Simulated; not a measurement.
# InP: scans of the energy surface, part 3 of 3

Aim: for InP, disturb the structure and relax it again.

DFT r2SCAN, scalar-relativistic, plane waves, PAW. The steps go on from the part before.

**9. The undisturbed cell**

The COD entry's cell or inner coordinates are ideal or old and differ from later refinements, so a difference from it is no clean test against experiment.

input.yaml

```yaml
crystal:
  lattice:
    - [5.9071378693, 0.0, 0.0]
    - [0.0, -5.9071378693, 0.0]
    - [0.0, 0.0, -5.9071378693]
  atoms:
    - { symbol: In, position: [0.0, 0.0, 0.0] }
    - { symbol: In, position: [0.5, 0.5, 0.0] }
    - { symbol: In, position: [0.5, 0.0, 0.5] }
    - { symbol: In, position: [0.0, 0.5, 0.5] }
    - { symbol: P, position: [0.75, 0.75, 0.75] }
    - { symbol: P, position: [0.25, 0.25, 0.75] }
    - { symbol: P, position: [0.25, 0.75, 0.25] }
    - { symbol: P, position: [0.75, 0.25, 0.25] }
basis:
  ecutwfc: 500
kpoints:
  mp_grid: { grid: [4, 4, 4] }
hamiltonian:
  xc: r2scan
scf:
  occupations: { method: gaussian, width: 0.05 }
output:
  forces: true
  stress: true
  eigenvalues: true
```

Run with:

```bash
> dft run input.yaml --threads 1 --pin off --max-ram 2560MiB --backend cpu --events-out ev --progress --plain --runs-dir out
```

What it wrote:

```text
Warning: RAYON_NUM_THREADS=1 ignored (pool sized by the plan → 1); use --threads N
Engine: dft, x86_64-unknown-linux-gnu
Pseudopotentials: kind: paw
Pseudopotential: In, paw, valence charge 13, recommended cutoff 500 eV (meta_gga), In.paw
Pseudopotential: P, paw, valence charge 5, recommended cutoff 500 eV (meta_gga), P.paw
Functional definition: r2SCAN
  parameter k0 = 0.174
  parameter k1 = 0.065
  parameter a1 = 4.9479
  exchange = r2scan_x(k0 = k0, k1 = k1, a1 = a1)
  correlation = r2scan_c
Crystal: 8 atoms, lattice volume = 206.125 Å³
Basis set: ecut = 500 eV, 5185 PW (Γ), exchange–correlation on 180×180×180 points (64 copies of the dense FFT grid, shifted against one another)
Bands: 44, of which v1, the nominal top of the filled ones, is band 36 counted from 1 (35 counted from 0)
Symmetry: 96 space group operations
Space group: F-43m (ITA 216), of the structure as read, at distance tolerance 5.9e-5 Å
k-points: 10 of 64 (time reversal used)
Non-local potential: In, projectors of the file, l = 0: 2, l = 1: 2, l = 2: 2, l = 3: 2
Non-local potential: P, projectors of the file, l = 0: 2, l = 1: 2, l = 2: 2
PAW form: soft (Blöchl's): semilocal exchange-correlation on the pseudo side does not see the compensation charge
PAW frozen core: In, regenerated for the run's functional (the file was generated under x = pbe(κ = 0.804, μ = 0.2195149727645171), c = pbe(β = 0.06672455060314922))
PAW frozen core: P, regenerated for the run's functional (the file was generated under x = pbe(κ = 0.804, μ = 0.2195149727645171), c = pbe(β = 0.06672455060314922))
PAW one-centre angular grid: In, 590 points (default); XC on 289 of its mesh's 2783 points in the sphere
PAW one-centre angular grid: P, 302 points (default); XC on 160 Gauss nodes
Initial density: superposition of atomic densities (neutral atoms: chi_scale 0, normalization atom), corrected by the library's trained network
Initial wavefunctions: pseudopotential atomic-orbital guess
Functional: x = r2scan, c = r2scan; τ floored in thin density (d = 2e-4 eV/Å³)
SCF iter   1: F=—  HF=-25486.920440 eV  |F-HF|=—  |Δ(HF+E_count)|=         —  Δρ=6.55e-3  dr2=6.97e-2  dr2_τ=4.17e-2  ethr=1.77e-3  ⟨swp⟩=7.9  Hψ=1936  notcnv=0
preconditioner: auto → Resta (q_TF=auto, 2.290 Å⁻¹)  ε∞=3.5  [insulator: Δε(μ)=0.969 eV  Ē_g=13.989 eV  σ=0.050 eV  W_gap=1.00  n_scr=32 (ndim 8)  ℏωp=21.9 eV  f_vac=0.024  D(μ)=0.00/eV (n_scr^D=0)  ε∞_Penn≈3.5]
SCF iter   2: F=—  HF=-25486.949291 eV  |F-HF|=—  |Δ(HF+E_count)|=   2.89e-2  Δρ=2.54e-3  dr2=8.66e-3  dr2_τ=3.68e-4  ethr=9.68e-5  ⟨swp⟩=3.3  Hψ=1028  notcnv=0  defer=32
SCF iter   3: F=—  HF=-25486.949818 eV  |F-HF|=—  |Δ(HF+E_count)|=   5.26e-4  Δρ=8.50e-4  dr2=1.29e-3  dr2_τ=3.76e-5  ethr=1.20e-5  ⟨swp⟩=2.6  Hψ=758  notcnv=0  defer=22
automatic band count: iteration 3 solves 43 bands in place of 44: the levels show a gap, and the empty bands left out lie too high to hold charge; the band table lists the bands solved (type scf.n_extra_bands for more)
SCF iter   4: F=—  HF=-25486.950109 eV  |F-HF|=—  |Δ(HF+E_count)|=   2.91e-4  Δρ=9.02e-5  dr2=2.91e-5  dr2_τ=5.68e-7  ethr=1.80e-6  ⟨swp⟩=2.5  Hψ=652  notcnv=0  defer=22
SCF iter   5: F=—  HF=-25486.950081 eV  |F-HF|=—  |Δ(HF+E_count)|=   2.82e-5  Δρ=1.70e-5  dr2=6.80e-7  dr2_τ=3.65e-8  ethr=4.04e-8  ⟨swp⟩=2.0  Hψ=733  notcnv=0  defer=22
SCF iter   6: F=-25486.950081 eV  HF=-25486.950081 eV  |F-HF|=7.12e-9  |Δ(HF+E_count)|=   8.09e-8  Δρ=3.18e-6  dr2=3.11e-8  dr2_τ=1.44e-9  ethr=1.39e-10  ⟨swp⟩=11.2  Hψ=2144  notcnv=0
SCF 1 converged in 6 iterations: F = -25486.950081 eV  dr2 = 3.11e-8
SCF converged after 6 iterations
Free energy (F): -25486.950081 eV
Harris-Foulkes:  -25486.950081 eV  (|F-HF|=7.12e-9)
Internal energy: -25486.950081 eV  (E = F + TS)
E sigma→0 (E₀):  -25486.950081 eV
Fermi energy:    7.037098 eV
--- Per-component energies (eV) ---
  E_band       = -264.078173
  E_kinetic    = 1250.645885
  E_local      = -5655.423982  (includes V_loc(G=0)·N_el)
  E_nonlocal   = 1606.038042
  E_hartree    = 2233.545899
  E_xc         = -1035.018395
  E_vxc        = -683.581603  (∫ρ·V_xc dr)
  E_paw        = -19045.540741  (= ΣΔE_a)
  E_vpaw       = -1289.693185  (= ΣTr[D̂ρ^β])
  E_aug_tail   = 0.000033  (compensation charges beyond the density's cutoff)
  E_vtau       = 40.845068  (kinetic-family band-sum trace: ∫τ·v_τ [+ j·A + Jᵃ·Aᵃ] dr)
  E_ewald      = -4844.695638
  E_core_change = 3.498815  (= ΣΔE_core)
  E_smearing   = -0.000000  (= −TS)
  E_closure    = -0.000000  (closes the sum)
  Σ components = -25486.950081   (vs F -25486.950081, Δ=0.00e0)
--- Forces (eV/Å), atoms counted from 1 ---
  atom   1  In     0.00000000     0.00000000    -0.00000000
  atom   2  In     0.00000000     0.00000000     0.00000000
  atom   3  In     0.00000000     0.00000000     0.00000000
  atom   4  In     0.00000000     0.00000000    -0.00000000
  atom   5  P     -0.00000000     0.00000000     0.00000000
  atom   6  P     -0.00000000     0.00000000    -0.00000000
  atom   7  P     -0.00000000    -0.00000000    -0.00000000
  atom   8  P     -0.00000000     0.00000000     0.00000000
  max |Σ_I F_I| component: 9.48e-17 eV/Å
--- Stress (GPa, compression-positive) ---
       -0.018658       0.000000      -0.000000
       -0.000000      -0.018658       0.000000
       -0.000000      -0.000000      -0.018658
  P = ⅓ Tr σ = -0.0187 GPa (-0.187 kbar)
--- Band table (eV; the first three rows and the last of 10) ---
  k-point 0: bands = ["-8.3271", "-8.3271", "-8.3271", "-8.1407", "-8.1407", "-8.1407", "-8.0373", "-8.0373", "-8.0373", "-8.0373", "-8.0373", "-8.0373", "-8.0327", "-8.0327", "-8.0327", "-7.9847", "-7.9847", "-7.9504", "-7.9504", "-7.9504", "-5.3134", "-2.9401", "-2.9401", "-2.9401", "0.7500", "0.7500", "0.7500", "4.1925", "4.1925", "4.1925", "4.1925", "4.1925", "4.1925", "6.5220", "6.5220", "6.5220", "7.5495", "8.5651", "8.5651", "8.5651", "9.0574", "9.0574", "9.0574"]
  k-point 1: bands = ["-8.3126", "-8.3126", "-8.3040", "-8.1737", "-8.1261", "-8.1261", "-8.0570", "-8.0570", "-8.0531", "-8.0531", "-8.0428", "-8.0428", "-8.0248", "-8.0185", "-8.0185", "-7.9904", "-7.9797", "-7.9581", "-7.9581", "-7.9554", "-5.0727", "-3.4926", "-2.9040", "-2.9040", "0.8242", "0.8242", "1.5533", "3.8612", "3.8612", "3.8853", "3.8853", "4.4366", "4.4366", "5.0279", "6.0119", "6.0119", "8.7181", "8.9721", "9.4345", "9.4906", "9.4906", "9.9044", "9.9044"]
  k-point 2: bands = ["-8.2955", "-8.2955", "-8.2436", "-8.2436", "-8.0902", "-8.0902", "-8.0902", "-8.0902", "-8.0792", "-8.0792", "-8.0446", "-8.0446", "-8.0066", "-8.0066", "-8.0042", "-8.0042", "-7.9696", "-7.9696", "-7.9676", "-7.9676", "-4.4039", "-4.4039", "-2.8671", "-2.8671", "0.9080", "0.9080", "3.1909", "3.1909", "3.5614", "3.5614", "3.6266", "3.6266", "5.1145", "5.1145", "5.1145", "5.1145", "9.3023", "9.3023", "9.9547", "9.9547", "11.0925", "11.0925", "11.2089"]
  k-point 9: bands = ["-8.2600", "-8.2600", "-8.2600", "-8.2600", "-8.1013", "-8.1013", "-8.1013", "-8.1013", "-8.1013", "-8.1013", "-8.1013", "-8.1013", "-7.9717", "-7.9717", "-7.9717", "-7.9717", "-7.9717", "-7.9717", "-7.9717", "-7.9717", "-3.5911", "-3.5911", "-3.5911", "-3.5911", "0.7694", "0.7694", "0.7694", "0.7694", "5.5488", "5.5488", "5.5488", "5.5488", "5.5488", "5.5488", "5.5488", "5.5488", "8.3181", "8.3181", "8.3181", "8.3181", "11.6640", "11.6640", "11.6640"]
```

Run time: 26 s. Hardware: 1 thread of Intel Xeon at 2.50GHz (Skylake/Cascade Lake), shared host; peak memory 0.76 GiB.

The cell is repeated 4 times, 8 atoms in all. The reference gives a free energy of -25486.9501 eV, pressure -0.02 GPa, largest force 0.000 eV/Å and gap on the mesh 1.03 eV.

**10. Breaking the symmetry**

All In atoms moved 0.3 Å in one direction. Displacements in the unstrained cell, with the mean shift removed:

| atom | ux (Å) | uy (Å) | uz (Å) |
| --- | --- | --- | --- |
| In1 | 0.083 | -0.125 | -0.010 |
| In2 | 0.083 | -0.125 | -0.010 |
| In3 | 0.083 | -0.125 | -0.010 |
| In4 | 0.083 | -0.125 | -0.010 |
| P5 | -0.083 | 0.125 | 0.010 |
| P6 | -0.083 | 0.125 | 0.010 |
| P7 | -0.083 | 0.125 | 0.010 |
| P8 | -0.083 | 0.125 | 0.010 |

**11. Single point of the disturbed structure**

input.yaml

```yaml
crystal:
  lattice:
    - [5.9071378693, 0.0, 0.0]
    - [0.0, -5.9071378693, 0.0]
    - [0.0, 0.0, -5.9071378693]
  atoms:
    - { symbol: In, position: [0.0140034851, 0.0211149094, 0.0016934785] }
    - { symbol: In, position: [0.5140034851, 0.5211149094, 0.0016934785] }
    - { symbol: In, position: [0.5140034851, 0.0211149094, 0.5016934785] }
    - { symbol: In, position: [0.0140034851, 0.5211149094, 0.5016934785] }
    - { symbol: P, position: [0.7359965149, 0.7288850906, 0.7483065215] }
    - { symbol: P, position: [0.2359965149, 0.2288850906, 0.7483065215] }
    - { symbol: P, position: [0.2359965149, 0.7288850906, 0.2483065215] }
    - { symbol: P, position: [0.7359965149, 0.2288850906, 0.2483065215] }
basis:
  ecutwfc: 500
kpoints:
  mp_grid: { grid: [4, 4, 4] }
hamiltonian:
  xc: r2scan
scf:
  occupations: { method: gaussian, width: 0.05 }
output:
  forces: true
  stress: true
  eigenvalues: true
```

Run with:

```bash
> dft run input.yaml --threads 1 --pin off --max-ram 2560MiB --backend cpu --events-out ev --progress --plain --runs-dir out
```

What it wrote:

```text
Warning: RAYON_NUM_THREADS=1 ignored (pool sized by the plan → 1); use --threads N
Engine: dft, x86_64-unknown-linux-gnu
Pseudopotentials: kind: paw
Pseudopotential: In, paw, valence charge 13, recommended cutoff 500 eV (meta_gga), In.paw
Pseudopotential: P, paw, valence charge 5, recommended cutoff 500 eV (meta_gga), P.paw
Functional definition: r2SCAN
  parameter k0 = 0.174
  parameter k1 = 0.065
  parameter a1 = 4.9479
  exchange = r2scan_x(k0 = k0, k1 = k1, a1 = a1)
  correlation = r2scan_c
Crystal: 8 atoms, lattice volume = 206.125 Å³
Basis set: ecut = 500 eV, 5185 PW (Γ), exchange–correlation on 180×180×180 points (64 copies of the dense FFT grid, shifted against one another)
Bands: 44, of which v1, the nominal top of the filled ones, is band 36 counted from 1 (35 counted from 0)
Symmetry: 4 space group operations
Space group: P1 (ITA 1), of the structure as read, at distance tolerance 5.9e-5 Å
k-points: 36 of 64 (time reversal used)
Non-local potential: In, projectors of the file, l = 0: 2, l = 1: 2, l = 2: 2, l = 3: 2
Non-local potential: P, projectors of the file, l = 0: 2, l = 1: 2, l = 2: 2
PAW form: soft (Blöchl's): semilocal exchange-correlation on the pseudo side does not see the compensation charge
PAW frozen core: In, regenerated for the run's functional (the file was generated under x = pbe(κ = 0.804, μ = 0.2195149727645171), c = pbe(β = 0.06672455060314922))
PAW frozen core: P, regenerated for the run's functional (the file was generated under x = pbe(κ = 0.804, μ = 0.2195149727645171), c = pbe(β = 0.06672455060314922))
PAW one-centre angular grid: In, 590 points (default); XC on 289 of its mesh's 2783 points in the sphere
PAW one-centre angular grid: P, 302 points (default); XC on 160 Gauss nodes
Initial density: superposition of atomic densities (neutral atoms: chi_scale 0, normalization atom), corrected by the library's trained network
Initial wavefunctions: pseudopotential atomic-orbital guess
Functional: x = r2scan, c = r2scan; τ floored in thin density (d = 2e-4 eV/Å³)
SCF iter   1: F=—  HF=-25485.555021 eV  |F-HF|=—  |Δ(HF+E_count)|=         —  Δρ=6.49e-3  dr2=6.38e-2  dr2_τ=4.63e-2  ethr=1.77e-3  ⟨swp⟩=8.9  Hψ=7201  notcnv=0
preconditioner: auto → Resta (q_TF=auto, 2.290 Å⁻¹)  ε∞=3.5  [insulator: Δε(μ)=0.629 eV  Ē_g=13.958 eV  σ=0.050 eV  W_gap=1.00  n_scr=32 (ndim 8)  ℏωp=21.9 eV  f_vac=0.018  D(μ)=0.00/eV (n_scr^D=0)  ε∞_Penn≈3.5]
SCF iter   2: F=—  HF=-25485.587440 eV  |F-HF|=—  |Δ(HF+E_count)|=   3.24e-2  Δρ=2.59e-3  dr2=8.61e-3  dr2_τ=3.52e-4  ethr=8.87e-5  ⟨swp⟩=2.8  Hψ=3379  notcnv=0  defer=113
SCF iter   3: F=—  HF=-25485.588073 eV  |F-HF|=—  |Δ(HF+E_count)|=   6.33e-4  Δρ=8.45e-4  dr2=1.19e-3  dr2_τ=3.35e-5  ethr=1.20e-5  ⟨swp⟩=2.7  Hψ=2679  notcnv=0  defer=77
automatic band count: iteration 3 solves 43 bands in place of 44: the levels show a gap, and the empty bands left out lie too high to hold charge; the band table lists the bands solved (type scf.n_extra_bands for more)
SCF iter   4: F=—  HF=-25485.588404 eV  |F-HF|=—  |Δ(HF+E_count)|=   3.30e-4  Δρ=9.85e-5  dr2=3.43e-5  dr2_τ=1.52e-6  ethr=1.65e-6  ⟨swp⟩=2.6  Hψ=2457  notcnv=0  defer=77
SCF iter   5: F=—  HF=-25485.588367 eV  |F-HF|=—  |Δ(HF+E_count)|=   3.61e-5  Δρ=2.32e-5  dr2=1.19e-6  dr2_τ=2.57e-7  ethr=4.77e-8  ⟨swp⟩=2.0  Hψ=2773  notcnv=0  defer=77
SCF iter   6: F=-25485.588368 eV  HF=-25485.588368 eV  |F-HF|=6.95e-9  |Δ(HF+E_count)|=   2.26e-7  Δρ=6.60e-6  dr2=9.12e-8  dr2_τ=1.30e-8  ethr=1.39e-10  ⟨swp⟩=12.1  Hψ=7916  notcnv=0
SCF 1 converged in 6 iterations: F = -25485.588368 eV  dr2 = 9.12e-8
SCF converged after 6 iterations
Free energy (F): -25485.588368 eV
Harris-Foulkes:  -25485.588368 eV  (|F-HF|=6.95e-9)
Internal energy: -25485.588368 eV  (E = F + TS)
E sigma→0 (E₀):  -25485.588368 eV
Fermi energy:    7.232102 eV
--- Per-component energies (eV) ---
  E_band       = -269.883534
  E_kinetic    = 1252.580892
  E_local      = -5674.616625  (includes V_loc(G=0)·N_el)
  E_nonlocal   = 1606.422406
  E_hartree    = 2238.954193
  E_xc         = -1036.045713
  E_vxc        = -684.974661  (∫ρ·V_xc dr)
  E_paw        = -19044.628491  (= ΣΔE_a)
  E_vpaw       = -1288.138631  (= ΣTr[D̂ρ^β])
  E_aug_tail   = 0.000033  (compensation charges beyond the density's cutoff)
  E_vtau       = 40.945600  (kinetic-family band-sum trace: ∫τ·v_τ [+ j·A + Jᵃ·Aᵃ] dr)
  E_ewald      = -4831.753877
  E_core_change = 3.498815  (= ΣΔE_core)
  E_smearing   = -0.000000  (= −TS)
  E_closure    = -0.000000  (closes the sum)
  Σ components = -25485.588368   (vs F -25485.588368, Δ=0.00e0)
--- Forces (eV/Å), atoms counted from 1 ---
  atom   1  In    -1.31673433     1.89664976    -0.83784264
  atom   2  In    -1.31673433     1.89664976    -0.83784264
  atom   3  In    -1.31673433     1.89664976    -0.83784264
  atom   4  In    -1.31673433     1.89664976    -0.83784264
  atom   5  P      1.31676462    -1.89669755     0.83785396
  atom   6  P      1.31676462    -1.89669755     0.83785396
  atom   7  P      1.31676462    -1.89669755     0.83785396
  atom   8  P      1.31676462    -1.89669755     0.83785396
  max |Σ_I F_I| component: 1.91e-4 eV/Å
--- Stress (GPa, compression-positive) ---
        2.065423      -2.074808       6.073876
       -2.074808       0.909762      -4.057440
        6.073875      -4.057440       3.209822
  P = ⅓ Tr σ = 2.0617 GPa (20.617 kbar)
--- Band table (eV; the first three rows and the last of 36) ---
  k-point 0: bands = ["-8.5352", "-8.5103", "-8.4907", "-8.4246", "-8.2777", "-8.2274", "-8.2229", "-8.2108", "-8.2026", "-8.1619", "-8.1582", "-8.1555", "-8.1519", "-8.1396", "-8.1238", "-8.1131", "-8.1110", "-8.0803", "-8.0796", "-8.0792", "-5.2690", "-3.0084", "-3.0074", "-3.0045", "0.6063", "0.7084", "0.8500", "3.9562", "4.1049", "4.1546", "4.4303", "4.4393", "4.4762", "5.8840", "6.5771", "6.8859", "7.5783", "8.1741", "8.2989", "8.4297", "8.9718", "9.1536", "9.3490"]
  k-point 1: bands = ["-8.5186", "-8.5000", "-8.4764", "-8.4263", "-8.2680", "-8.2322", "-8.2270", "-8.2251", "-8.2164", "-8.1688", "-8.1558", "-8.1532", "-8.1506", "-8.1374", "-8.1298", "-8.1191", "-8.1064", "-8.0876", "-8.0868", "-8.0842", "-5.0432", "-3.5348", "-2.9745", "-2.9742", "0.8121", "0.9265", "1.3776", "3.5530", "3.6773", "4.1646", "4.1791", "4.4045", "4.7079", "4.7150", "6.0311", "6.2169", "8.6222", "8.9238", "9.1665", "9.2669", "9.3305", "9.9882", "10.1508"]
  k-point 2: bands = ["-8.4941", "-8.4941", "-8.4453", "-8.4453", "-8.2458", "-8.2458", "-8.2435", "-8.2435", "-8.2037", "-8.2037", "-8.1526", "-8.1526", "-8.1354", "-8.1354", "-8.1276", "-8.1276", "-8.0982", "-8.0982", "-8.0953", "-8.0953", "-4.4083", "-4.4083", "-2.9402", "-2.9402", "0.9748", "0.9748", "2.9543", "2.9543", "3.2522", "3.2522", "3.9418", "3.9418", "5.1003", "5.1003", "5.3665", "5.3665", "9.2491", "9.2491", "9.9008", "9.9008", "10.8986", "10.8986", "11.2629"]
  k-point 35: bands = ["-8.4844", "-8.4760", "-8.4728", "-8.4600", "-8.2709", "-8.2605", "-8.2522", "-8.2377", "-8.2074", "-8.2037", "-8.1997", "-8.1778", "-8.1119", "-8.1106", "-8.1078", "-8.1070", "-8.1033", "-8.0916", "-8.0898", "-8.0889", "-3.8042", "-3.6494", "-3.5808", "-3.4257", "0.1015", "0.5852", "0.8883", "1.5158", "4.9665", "5.0546", "5.1556", "5.2028", "5.9083", "5.9307", "6.1550", "6.1862", "7.8863", "8.2518", "8.4018", "8.7397", "10.7732", "10.8608", "10.8675"]
```

It took 88 s on 1 thread of Intel Xeon at 2.50GHz (Skylake/Cascade Lake), shared host.

The SCF converged, but the job hit its time limit in the analysis after it, so its record is incomplete and it isn't used below.

**12. What came out**

What follows sums up all 3 parts.

```
                                                                           quantity                                      value
                  cost of the disturbance (test of stability by relaxation, step 3)                               2.4 meV/atom
end of the relaxation, from the reference (test of stability by relaxation, step 3)                              -0.0 meV/atom
                        final space group (test of stability by relaxation, step 3)  F-43m (tolerance 0.05 Å; reference F-43m)
```

What this shows: Test of stability by relaxation, step 3: it comes back to the reference (within 1.5 meV/atom), so the structure resists this disturbance. Symmetry broken, then relaxed, step 6: one relaxation did not finish, so whether it returns stays open. Test of stability by relaxation, step 10: this part did not finish, so it gives no result.
